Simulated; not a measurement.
# C2H6O2SW: trial inputs and their diagnosis

Aim: try 3 inputs for C2H6O2SW as typed, read how each ends, and find what has to change.

Computed with an electronic-structure code, Gaussian basis. Level: the settings change from run to run.

### 1 The relaxed structure

The structure was relaxed beforehand with PBE0-D4 in a triple-zeta def2 set. W takes a core potential in def2 sets; no spin-orbit term is included.

SMILES `C[O][W]([CH3])(=[O])=[S]`, 12 atoms, charge 0, spin multiplicity 1.

Atoms are counted from 1 here; the program's logs count them from 0.

Bond lengths: C1–O2 1.407 Å, C1–H7 1.092 Å, C1–H8 1.092 Å, C1–H9 1.092 Å, O2–W3 1.846 Å, W3–C4 2.106 Å, W3–O5 1.700 Å, W3–S6 2.136 Å, C4–H10 1.092 Å, C4–H11 1.093 Å, C4–H12 1.095 Å. Angles: O2–C1–H7 110.7°, O2–C1–H8 108.4°, O2–C1–H9 109.4°, H7–C1–H8 109.6°, H7–C1–H9 109.7°, H8–C1–H9 109.1°, C1–O2–W3 144.7°, O2–W3–C4 108.2°, O2–W3–O5 112.6°, O2–W3–S6 113.5°, C4–W3–O5 104.8°, C4–W3–S6 106.0°, O5–W3–S6 111.1°, W3–C4–H10 110.6°, W3–C4–H11 110.3°, W3–C4–H12 108.8°, H10–C4–H11 108.8°, H10–C4–H12 108.7° and more.

### 2 Input 1

in.yaml reads:

```yaml
crystal:
  periodic: [false, false, false]
  atoms:
    - {symbol: C, position_ang: [-0.726843, -0.890659, 2.094063]}
    - {symbol: O, position_ang: [0.097921, -0.455863, 0.994558]}
    - {symbol: W, position_ang: [0.477959, 0.890759, -0.226261]}
    - {symbol: C, position_ang: [0.525654, -0.004563, -2.138418]}
    - {symbol: O, position_ang: [1.870253, 1.690925, -0.016349]}
    - {symbol: S, position_ang: [-1.259377, 2.314047, -0.316902]}
    - {symbol: H, position_ang: [-1.671143, -0.439655, 1.973046]}
    - {symbol: H, position_ang: [-0.854233, -1.970377, 1.951283]}
    - {symbol: H, position_ang: [-0.265240, -0.653226, 3.040767]}
    - {symbol: H, position_ang: [0.762206, 0.780492, -2.866423]}
    - {symbol: H, position_ang: [-0.382322, -0.514630, -2.348727]}
    - {symbol: H, position_ang: [1.342417, -0.737303, -2.121140]}
basis:
  gaussian: {orbitals: LANL2DZ}
hamiltonian: {xc: {name: HF}}
correlation: {method: mp2, electrons: all}
output: {forces: true}
```

Run with:

```console
dft run in.yaml --threads 4 --pin off --events-out ev --progress --plain --max-ram 11315MiB
```

Output:

```text
Error: <dir> can't be read: No such file or directory (os error 2)
```

Run time: 0.05 s. Hardware: 4 threads of Arm Neoverse V1, shared host.

**Diagnosis.** Nothing was computed: the input was turned down at the start. It says: «<dir> can't be read: No such file or directory (os error 2)» The basis set isn't in the library under that name. Remedy: choose a basis that the program's library holds for every element. Its coordinates are also moved off the relaxed structure.

### 3 Input 2

in.yaml reads:

```yaml
crystal:
  periodic: [false, false, false]
  atoms:
    - {symbol: C, position_ang: [-0.442324, -0.547660, 1.333203]}
    - {symbol: O, position_ang: [-0.001321, -0.359905, 0.780375]}
    - {symbol: W, position_ang: [0.346321, 0.465167, -0.279203]}
    - {symbol: C, position_ang: [0.455947, -0.034639, -1.314195]}
    - {symbol: O, position_ang: [1.052324, 1.216250, 0.030598]}
    - {symbol: S, position_ang: [-0.836289, 1.361603, -0.201020]}
    - {symbol: H, position_ang: [-1.055960, -0.251413, 1.240724]}
    - {symbol: H, position_ang: [-0.598781, -1.346419, 1.318458]}
    - {symbol: H, position_ang: [-0.162946, -0.390658, 1.961565]}
    - {symbol: H, position_ang: [0.606035, 0.318170, -1.628995]}
    - {symbol: H, position_ang: [-0.460042, -0.285630, -1.736584]}
    - {symbol: H, position_ang: [0.726584, -0.502578, -1.264623]}
basis:
  gaussian: {orbitals: ANO-RCC-VTZP}
hamiltonian: {xc: {name: CAM-B3LYP}, dispersion: d3bj}
```

Launched as before.

Output (excerpt; [...] marks lines left out):

```text
Functional definition: CAM-B3LYP
  name "CAM-B3LYP"
  cite "Yanai, Tew & Handy, Chem. Phys. Lett. 393, 51 (2004) doi:10.1016/j.cplett.2004.06.011"
  cite "Iikura, Tsuneda, Yanai & Hirao, J. Chem. Phys. 115, 3540 (2001) doi:10.1063/1.1383587"
  cite "Becke, Phys. Rev. A 38, 3098 (1988) doi:10.1103/PhysRevA.38.3098"
  cite "Lee, Yang & Parr, Phys. Rev. B 37, 785 (1988) doi:10.1103/PhysRevB.37.785"
  cite "Vosko, Wilk & Nusair, Can. J. Phys. 58, 1200 (1980) doi:10.1139/p80-159"
[...]
  # Exact exchange under (alpha + beta erf(omega r))/r, Becke's under what is left of 1/r.
[...]
2767 factors; their error is unknown
536 factors; integrals over basis functions are off by at most 2.8e-6 eV
[...]
mean field -456293.90463642 eV, -16768.4917082714 hartree, gradient 7.2e-5 eV, S^2 0.000000; 0 other end points of the search recorded, 0 dependent functions left out
reference -456293.90477548 eV, -16768.4917133818 hartree; 62, 62 occupied and 280, 280 virtual orbitals, 2767 factors
Total energy: -456294.24182521 eV, -16768.5040997308 hartree
Relativity: scalar
```

Run time: 40 s. Hardware: 4 threads of Arm Neoverse V1, shared host; peak memory 2.4 GiB.

**Diagnosis.** It ended without an error, which proves nothing about the input. The geometry is squeezed well below its size. The shortest distance is 0.50 Å (C4–H10), against 1.09 Å in the relaxed molecule. Its coordinates are also moved off the relaxed structure (shortest distance 0.50 Å, against 1.09 Å), and have to be restored too. Its energy is no property of the relaxed molecule. Cure: use the relaxed coordinates.

### 4 Input 3

in.yaml reads:

```yaml
crystal:
  periodic: [true, true, true]
  atoms:
    - {symbol: C, position_ang: [-0.716231, -0.907662, 2.050677]}
    - {symbol: O, position_ang: [0.128574, -0.453861, 1.020574]}
    - {symbol: W, position_ang: [0.411700, 0.890803, -0.212383]}
    - {symbol: C, position_ang: [0.539432, 0.015963, -2.123753]}
    - {symbol: O, position_ang: [1.905093, 1.674213, 0.005866]}
    - {symbol: S, position_ang: [-1.187600, 2.302964, -0.316715]}
    - {symbol: H, position_ang: [-1.697649, -0.432914, 1.981598]}
    - {symbol: H, position_ang: [-0.825482, -1.989945, 1.955882]}
    - {symbol: H, position_ang: [-0.263534, -0.678342, 3.017710]}
    - {symbol: H, position_ang: [0.743856, 0.775976, -2.880845]}
    - {symbol: H, position_ang: [-0.397777, -0.487822, -2.373348]}
    - {symbol: H, position_ang: [1.359619, -0.709373, -2.125263]}
basis:
  gaussian: {orbitals: def2-SVPD}
hamiltonian: {xc: {name: PBE0}}
```

Launched as before.

Output:

```text
Error: YAML parse error: error: line 2 column 3: crystal: missing field `lattice` (a structure is typed as `lattice` and `atoms`, a molecule's as `atoms` in Å alone, or read from a run's directory, `checkpoint`)
 --> <input>:2:3
  |
1 | crystal:
2 |   periodic: [true, true, true]
  |   ^ crystal: missing field `lattice` (a structure is typed as `lattice` and `atoms`, a molecule's as `atoms` in Å alone, or read from a run's directory, `checkpoint`)
3 |   atoms:
4 |     - {symbol: C, position_ang: [-0.716231, -0.907662, 2.050677]}
  |
```

Run time: 0.05 s. Hardware: 4 threads of Arm Neoverse V1, shared host.

Diagnosis: The program refused the input. The molecule is marked periodic without a cell. To mend it, set periodic to false, or give a lattice.

### 5 How the tries ended

```
input                   level      ended                                               cause    time
    1             MP2/LANL2DZ    refused  the basis set isn't in the library under that name  0.05 s
    2  CAM-B3LYP/ANO-RCC-VTZP  converged        the geometry is squeezed well below its size    40 s
    3          PBE0/def2-SVPD    refused      the molecule is marked periodic without a cell  0.05 s
```

2 refused, 1 converged. A refusal costs next to no computing time. The dangerous case is the input that converges on a wrong geometry, charge, spin, basis or grid: often only a look at the input shows it.
